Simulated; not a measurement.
# Be2B: response to strain

Aim: deform Be2B (zz strain of +2 %) and compute stress, forces and field gradients with LAPW, PAW and all-electron datasets made for the crystal.

Method: DFT PBEsol, scalar-relativistic.

### 1 The system as given

It takes space group Fm-3m (No. 225, cubic). The conventional cell has a = 4.670 Å, b = 4.670 Å, c = 4.670 Å, α = 90.00°, β = 90.00°, γ = 90.00°. Be (site symmetry -43m) is surrounded by 4 B at 2.02 Å. B (site symmetry m-3m) has 8 Be at 2.02 Å as nearest neighbours.

Coordinates:

```xyz
3
Lattice="0.0000 2.3350 2.3350 2.3350 0.0000 2.3350 2.3350 2.3350 0.0000" Properties=species:S:1:pos:R:3 pbc="T T T"
Be    1.1675    1.1675    1.1675
Be    3.5025    3.5025    3.5025
B     0.0000    0.0000    0.0000
```

Atoms are numbered in the order of the input: Be1, Be2, B3.

### 2 The deformed structure

Space group Fm-3m before, I4/mmm after.

### 3 Full-potential LAPW

input.yaml reads:

```yaml
crystal:
  lattice:
    - [0.0, 2.335, 2.3817]
    - [2.335, 0.0, 2.3817]
    - [2.335, 2.335, 0.0]
  atoms:
    - { symbol: Be, position: [0.25, 0.25, 0.25] }
    - { symbol: Be, position: [0.75, 0.75, 0.75] }
    - { symbol: B, position: [0.0, 0.0, 0.0] }
kpoints:
  mp_grid: { grid: [12, 12, 12] }
  band_path:
    path:
      - [0.0, 0.0, 0.0]
      - [0.0, 0.5, 0.5]
      - [0.25, 0.75, 0.5]
      - [0.0, 0.5, 0.0]
      - [0.0, 0.0, 0.0]
      - [0.5, 0.5, 0.0]
      - [0.3701460977, 0.6298539023, 0.0]
      - [-0.3701460977, 0.3701460977, 0.0]
      - [0.0, 0.0, 0.0]
    npoints: 5
scf:
  occupations: { method: fermi_dirac, width: 0.03 }
hamiltonian:
  xc: pbesol
  pseudopotentials: { kind: all_electron, lapw: { basis_error: 0.001 } }
output:
  forces: true
  stress: true
  eigenvalues: true
```

Started as:

```console
$ dft run input.yaml --threads 1 --pin off --max-ram 4096MiB --backend cpu --events-out ev --progress --plain --runs-dir out
```

What it wrote:

```text
LAPW: plane waves up to 7.640 Å⁻¹, error target 1.0e-3 eV per atom; small_component_spin mean_spin; Be in spheres of 0.957 Å, 4 of its electrons in bands, Dirac shells []; B in spheres of 1.079 Å, 5 of its electrons in bands, Dirac shells []
Engine: dft
Pseudopotentials: kind: all_electron
Pseudopotential: Be, LAPW, valence charge 4, Koelling and Harmon's equation, gaussian nucleus
Pseudopotential: B, LAPW, valence charge 5, Koelling and Harmon's equation, gaussian nucleus
Functional definition: PBEsol
  exchange = pbesol_x
  correlation = pbesol_c
Crystal: 3 atoms, lattice volume = 25.971 Å³
Basis set: ecut = 222.38746472434468 eV, 181 PW (Γ), exchange–correlation at level 2
Bands: 11, of which v1, the nominal top of the filled ones, is band 7 counted from 1 (6 counted from 0)
Symmetry: 16 space group operations
Space group: I4/mmm (ITA 139), of the structure as read, at distance tolerance 3.0e-5 Å
k-points: 163 of 1728
Non-local potential: Be, projectors of the file, none
Non-local potential: B, projectors of the file, none
Initial density: superposition of atomic densities (chi_scale 0.1, normalization cell, long waves kept (reshape's long-wave potential 0.00 eV rms))
Initial wavefunctions: plane waves of lowest kinetic energy (no species holds an atomic orbital)
Functional: x = pbesol(κ = 0.804, μ = 0.12345679012345678), c = pbesol(β = 0.046)
iter 1 solved again at ethr=6.20e-3 eV; its pass at ethr=1.00e-1 eV (dr2=8.06e-1 eV) is discarded
SCF iter   1: F=—  HF=-1472.037788 eV  |F-HF|=—  |Δ(HF+E_count)|=         —  Δρ=4.54e-2  dr2=8.05e-1  ethr=6.20e-3  ⟨swp⟩=2.0  Hψ=14043  notcnv=0
preconditioner: auto → none  [metal: Δε(μ)=0.042 eV  Ē_g=11.400 eV  σ=0.030 eV  W_gap=0.33  n_scr=8 (ndim 8)  ℏωp=19.3 eV  f_vac=0.000  D(μ)=0.96/eV (n_scr^D=8)  sad-step TF]
SCF iter   2: F=—  HF=-1471.778444 eV  |F-HF|=—  |Δ(HF+E_count)|=   2.59e-1  Δρ=2.44e-2  dr2=2.43e-1  ethr=6.19e-3  ⟨swp⟩=2.0  Hψ=5349  notcnv=0
iter 3 solved again at ethr=4.18e-5 eV; its pass at ethr=1.87e-3 eV (dr2=5.44e-3 eV) is discarded
SCF iter   3: F=—  HF=-1471.704113 eV  |F-HF|=—  |Δ(HF+E_count)|=   7.43e-2  Δρ=4.17e-3  dr2=5.45e-3  ethr=4.18e-5  ⟨swp⟩=2.0  Hψ=9241  notcnv=0
SCF iter   4: F=—  HF=-1471.703184 eV  |F-HF|=—  |Δ(HF+E_count)|=         —  Δρ=4.13e-4  dr2=4.41e-5  ethr=4.18e-5  ⟨swp⟩=2.0  Hψ=4995  notcnv=0
the basis was enlarged: its passes take 69.6 KiB over the memory plan, 1 of 1 planned eigensolver slots
SCF iter   5: F=—  HF=-1471.703187 eV  |F-HF|=—  |Δ(HF+E_count)|=   2.64e-6  Δρ=4.22e-5  dr2=5.85e-7  ethr=3.39e-7  ⟨swp⟩=2.2  Hψ=4642  notcnv=0
SCF iter   6: F=-1471.703186 eV  HF=-1471.703186 eV  |F-HF|=2.55e-9  |Δ(HF+E_count)|=   7.28e-8  Δρ=3.16e-6  dr2=2.40e-9  ethr=4.50e-9  ⟨swp⟩=2.7  Hψ=4762  notcnv=0
SCF 1 converged in 6 iterations: F = -1471.703186 eV  dr2 = 2.40e-9
NSCF: frozen V_eff on 41 k-points
SCF converged after 6 iterations
Free energy (F): -1471.703186 eV
Harris-Foulkes:  -1471.703186 eV  (|F-HF|=2.55e-9)
Internal energy: -1471.700800 eV  (E = F + TS)
E sigma→0 (E₀):  -1471.701993 eV
Entropy (-TS):   -0.002386 eV (-0.795 meV/atom)
Fermi energy:    6.490045 eV
--- Per-component energies (eV) ---
  E_band       = -679.809133
  E_kinetic    = 1456.678679
  E_xc         = -259.017223
  E_electrostatic = -2669.362256  (all electrons and nuclei)
  E_smearing   = -0.002386  (= −TS)
  E_closure    = 0.000000  (closes the sum)
  E_atoms      = -1456.899890  (free atoms, spherical and without spin; not in F)
  Σ components = -1471.703186   (vs F -1471.703186, Δ=0.00e0)
  Basis errors (estimates in eV, not in F): energy 5.4e-4 per atom: plane waves 5.3e-4 (3.0e-4 summed), levels above the bands 7.7e-136, relativity 2.3e-9, radial functions 8.4e-6, core shells 0.0e0; eigenvalues (radial functions only) 1.7e-5; not estimated: angular momenta, meshes, grids; target (lapw.basis_error) 1.0e-3; muffin-tin radii Be 0.957 Å, B 1.079 Å
--- Forces (eV/Å), atoms counted from 1 ---
  atom   1  Be    -0.00000000    -0.00000000     0.00000000
  atom   2  Be    -0.00000000    -0.00000000     0.00000000
  atom   3  B      0.00000000     0.00000000     0.00000000
  max |Σ_I F_I| component: 6.94e-18 eV/Å
--- Stress (GPa, compression-positive) ---
      -10.892488       0.000000       0.000000
        0.000000     -10.892488      -0.000000
        0.000000      -0.000000     -14.602983
  P = ⅓ Tr σ = -12.1293 GPa (-121.293 kbar)
--- Band table (eV; the first three rows and the last of 163) ---
  k-point 0: bands = ["-164.6084", "-91.6719", "-91.6583", "-4.4009", "9.0073", "9.1761", "9.1761", "10.6865", "10.6865", "10.9176", "16.2994"]
  k-point 1: bands = ["-164.6084", "-91.6717", "-91.6585", "-4.2959", "7.8939", "8.7092", "8.8042", "11.1465", "11.2315", "11.7629", "16.3164"]
  k-point 2: bands = ["-164.6084", "-91.6710", "-91.6592", "-3.9817", "6.0620", "8.1064", "8.2249", "11.8697", "11.8801", "12.8664", "16.3849"]
  k-point 162: bands = ["-164.6084", "-91.6680", "-91.6620", "-0.4540", "1.6727", "4.2805", "4.2805", "9.8654", "11.4968", "20.4794", "20.4794"]
```

Wall time 9.1 s (1 thread of Arm Neoverse V2, shared host); peak memory 0.32 GiB.

This run gives: pressure -12.13 GPa; no gap.

### 4 PAW with frozen cores

input.yaml reads:

```yaml
crystal:
  lattice:
    - [0.0, 2.335, 2.3817]
    - [2.335, 0.0, 2.3817]
    - [2.335, 2.335, 0.0]
  atoms:
    - { symbol: Be, position: [0.25, 0.25, 0.25] }
    - { symbol: Be, position: [0.75, 0.75, 0.75] }
    - { symbol: B, position: [0.0, 0.0, 0.0] }
kpoints:
  mp_grid: { grid: [12, 12, 12] }
scf:
  occupations: { method: fermi_dirac, width: 0.03 }
hamiltonian:
  xc: pbesol
  pseudopotentials: { kind: paw }
output:
  forces: true
  stress: true
  eigenvalues: true
  efg: { contact_densities: true }
  write_density: true
  write_potential: true
  elf: true
  volumetric_format: npy
```

Started as:

```console
$ dft run input.yaml --threads 1 --pin off --max-ram 4096MiB --backend cpu --events-out ev --progress --plain --runs-dir out
```

What it wrote:

```text
[... 1 set-up line as earlier in the session ...]
Pseudopotentials: kind: paw
Pseudopotential: Be, paw, valence charge 2, recommended cutoff 420 eV (normal)
Pseudopotential: B, paw, valence charge 3, recommended cutoff 420 eV (normal)
[... 3 set-up lines as earlier in the session ...]
Crystal: 3 atoms, lattice volume = 25.971 Å³
Basis set: ecut = 420 eV, 531 PW (Γ), exchange–correlation on 48×48×48 points (8 copies of the dense FFT grid, shifted against one another)
Bands: 8, of which v1, the nominal top of the filled ones, is band 4 counted from 1 (3 counted from 0)
[... 2 set-up lines as earlier in the session ...]
k-points: 163 of 1728
Non-local potential: Be, projectors of the file, l = 0: 2, l = 1: 2, l = 2: 1
Non-local potential: B, projectors of the file, l = 0: 2, l = 1: 2, l = 2: 1
PAW form: soft (Blöchl's): semilocal exchange-correlation on the pseudo side does not see the compensation charge
PAW frozen core: Be, regenerated for the run's functional, and the local potential with it (the file was generated under x = pbe(κ = 0.804, μ = 0.2195149727645171), c = pbe(β = 0.06672455060314922))
PAW frozen core: B, regenerated for the run's functional, and the local potential with it (the file was generated under x = pbe(κ = 0.804, μ = 0.2195149727645171), c = pbe(β = 0.06672455060314922))
PAW one-centre angular grid: Be, 110 points (default); XC on 64 Gauss nodes
PAW one-centre angular grid: B, 110 points (default); XC on 64 Gauss nodes
Initial density: superposition of atomic densities (neutral atoms: chi_scale 0, normalization atom), corrected by the library's trained network
Initial wavefunctions: pseudopotential atomic-orbital guess
[... 1 set-up line as earlier in the session ...]
SCF iter   1: F=—  HF=-333.117009 eV  |F-HF|=—  |Δ(HF+E_count)|=         —  Δρ=3.25e-3  dr2=4.02e-3  ethr=1.77e-3  ⟨swp⟩=5.9  Hψ=10092  notcnv=0
preconditioner: auto → none  [metal: Δε(μ)=0.062 eV  Ē_g=11.252 eV  σ=0.030 eV  W_gap=0.47  n_scr=0 (ndim 8)  ℏωp=19.3 eV  f_vac=0.000  D(μ)=0.77/eV (n_scr^D=0)]
SCF iter   2: F=—  HF=-333.115581 eV  |F-HF|=—  |Δ(HF+E_count)|=   1.43e-3  Δρ=5.16e-4  dr2=6.48e-5  ethr=5.74e-5  ⟨swp⟩=2.1  Hψ=3168  notcnv=0  defer=21
SCF iter   3: F=—  HF=-333.115573 eV  |F-HF|=—  |Δ(HF+E_count)|=   8.03e-6  Δρ=2.12e-4  dr2=9.64e-6  ethr=9.26e-7  ⟨swp⟩=1.5  Hψ=1451  notcnv=0  defer=21
iter 4 did not close the SCF: its close was put off for the readings that it lacked (scf_convergence_deferred on its scf_iter line)
SCF iter   4: F=-333.115566 eV  HF=-333.115566 eV  |F-HF|=1.04e-9  |Δ(HF+E_count)|=   6.94e-6  Δρ=1.39e-5  dr2=1.72e-8  ethr=1.38e-7  ⟨swp⟩=2.0  Hψ=1832  notcnv=0  defer=21
iter 5 did not close the SCF: its close was put off for the readings that it lacked (scf_convergence_deferred on its scf_iter line)
SCF iter   5: F=-333.115566 eV  HF=-333.115566 eV  |F-HF|=7.90e-11  |Δ(HF+E_count)|=  3.49e-10  Δρ=8.76e-7  dr2=1.82e-10  ethr=2.46e-10  ⟨swp⟩=1.5  Hψ=1425  notcnv=0  defer=21
SCF iter   6: F=-333.115566 eV  HF=-333.115566 eV  |F-HF|=7.39e-13  |Δ(HF+E_count)|=  8.13e-12  Δρ=1.06e-7  dr2=8.53e-13  ethr=2.60e-12  ⟨swp⟩=4.1  Hψ=5437  notcnv=0
SCF 1 converged in 6 iterations: F = -333.115566 eV  dr2 = 8.53e-13
SCF converged after 6 iterations
Free energy (F): -333.115566 eV
Harris-Foulkes:  -333.115566 eV  (|F-HF|=7.39e-13)
Internal energy: -333.113180 eV  (E = F + TS)
E sigma→0 (E₀):  -333.114373 eV
Entropy (-TS):   -0.002386 eV (-0.795 meV/atom)
Fermi energy:    6.101641 eV
--- Per-component energies (eV) ---
  E_band       = 13.349454
  E_kinetic    = 85.633420
  E_local      = -25.460482  (includes V_loc(G=0)·N_el)
  E_nonlocal   = 20.448532
  E_hartree    = 7.814173
  E_xc         = -69.621048
  E_vxc        = -77.649352  (∫ρ·V_xc dr)
  E_paw        = -189.753751  (= ΣΔE_a)
  E_vpaw       = -5.251008  (= ΣTr[D̂ρ^β])
  E_aug_tail   = -0.000004  (compensation charges beyond the density's cutoff)
  E_ewald      = -162.207793
  E_core_change = 0.033774  (= ΣΔE_core)
  E_smearing   = -0.002386  (= −TS)
  E_closure    = 0.000000  (closes the sum)
  Σ components = -333.115566   (vs F -333.115566, Δ=0.00e0)
--- Forces (eV/Å), atoms counted from 1 ---
  atom   1  Be     0.00000000     0.00000000     0.00000000
  atom   2  Be    -0.00000000    -0.00000000     0.00000000
  atom   3  B     -0.00000000    -0.00000000     0.00000000
  max |Σ_I F_I| component: 6.94e-18 eV/Å
--- Stress (GPa, compression-positive) ---
      -10.831840       0.000000       0.000000
        0.000000     -10.831840      -0.000000
        0.000000       0.000000     -14.543511
  P = ⅓ Tr σ = -12.0691 GPa (-120.691 kbar)
--- PAW observables at the nuclei: V_zz in 10²¹ V/m², potentials from the cell's mean, atoms counted from 1 ---
  atom   1  Be V_zz =    +0.001202   η = 0.0000   by run symmetry: allowed
            electrostatic potential = -241.434739 V   contact ρ = 235.808346 e/Å³
  atom   2  Be V_zz =    +0.001202   η = 0.0000   by run symmetry: allowed
            electrostatic potential = -241.434739 V   contact ρ = 235.808346 e/Å³
  atom   3  B  V_zz =    -0.057291   η = 0.0000   by run symmetry: allowed
            electrostatic potential = -323.100211 V   contact ρ = 481.993688 e/Å³
--- Band table (eV; the first three rows and the last of 163) ---
  k-point 0: bands = ["-4.7907", "8.6185", "8.7873", "8.7873", "10.2966", "10.2966", "10.5276", "15.9040"]
  k-point 1: bands = ["-4.6856", "7.5052", "8.3205", "8.4154", "10.7565", "10.8414", "11.3727", "15.9215"]
  k-point 2: bands = ["-4.3713", "5.6737", "7.7178", "7.8362", "11.4796", "11.4900", "12.4756", "15.9910"]
  k-point 162: bands = ["-0.8425", "1.2849", "3.8920", "3.8920", "9.4761", "11.1073", "20.0873", "20.0873"]
```

Run time: 2.9 s. Hardware: 1 thread of Arm Neoverse V2, shared host; peak memory 0.33 GiB.

Read from it: pressure -12.07 GPa; no gap; Vzz Be1 0 (by symmetry or below 0.004), B3 -0.06 (η = 0.00) (10²¹ V/m²).

The fields are shown in the conventional cell of this run's space group, carried over from its grid by interpolation.

Density in a lattice plane of the grid's cell (edges 3.30 and 4.76 Å, at 0.000 of the third edge), which holds Be and B.

Values in e/Å³, 12 rows by 8 columns:
```
0.66 0.68 0.46 0.30 0.25 0.30 0.46 0.68
0.49 0.45 0.36 0.27 0.17 0.27 0.36 0.45
0.24 0.25 0.25 0.18 0.05 0.18 0.25 0.25
0.12 0.13 0.17 0.20 0.17 0.20 0.17 0.13
0.06 0.08 0.13 0.21 0.25 0.21 0.13 0.08
0.05 0.07 0.12 0.20 0.24 0.20 0.12 0.07
0.06 0.08 0.13 0.21 0.25 0.21 0.13 0.08
0.12 0.13 0.17 0.20 0.17 0.20 0.17 0.13
0.24 0.25 0.25 0.18 0.05 0.18 0.25 0.25
0.49 0.45 0.36 0.27 0.17 0.27 0.36 0.45
0.66 0.68 0.46 0.30 0.25 0.30 0.46 0.68
0.23 0.66 0.49 0.30 0.24 0.30 0.49 0.66
```
Columns run along the first of these edges and rows up along the second, over one cell in 8 and 12 even steps from the bottom left corner. Atoms in the plane (fractional): Be at (0.50, 0.75), Be at (0.50, 0.25), B at (0.00, 0.00).

ELF in the same plane.

Ten even steps from ' ' (0.00) to '@' (0.80):
```
  ..==%%@@@@%%##**##%%@@@@%%==..
==++##@@@@@@##++==++##@@@@@@##++
%%%%@@@@@@%%++......++%%@@@@@@%%
%%%%@@@@%%**..      ..**%%@@@@%%
########**--          --**######
====++====::          ::====++==
::::::----::..........::----::::
  ....::::----======----::::....
      ..::==++******++==::..    
      ..::==++******++==::..    
      ..::==++******++==::..    
  ....::::----======----::::....
::::::----::..........::----::::
====++====::          ::====++==
########**--          --**######
%%%%@@@@%%**..      ..**%%@@@@%%
%%%%@@@@@@%%++......++%%@@@@@@%%
==++##@@@@@@##++==++##@@@@@@##++
  ..==%%@@@@%%##**##%%@@@@%%==..
    --##@@@@%%##**##%%@@@@##--  
```
Columns run along the first of these edges and rows up along the second, over one cell in 16 and 20 even steps from the bottom left corner. Atoms in the plane (fractional): Be at (0.50, 0.75), Be at (0.50, 0.25), B at (0.00, 0.00).

Both are smooth fields of the valence electrons: close to the nuclei they are not physical.

Maxima of ELF outside the ion cores: 0.80 on the Be–B line, 1.0 Å from Be.

[end of part 1 of 2]
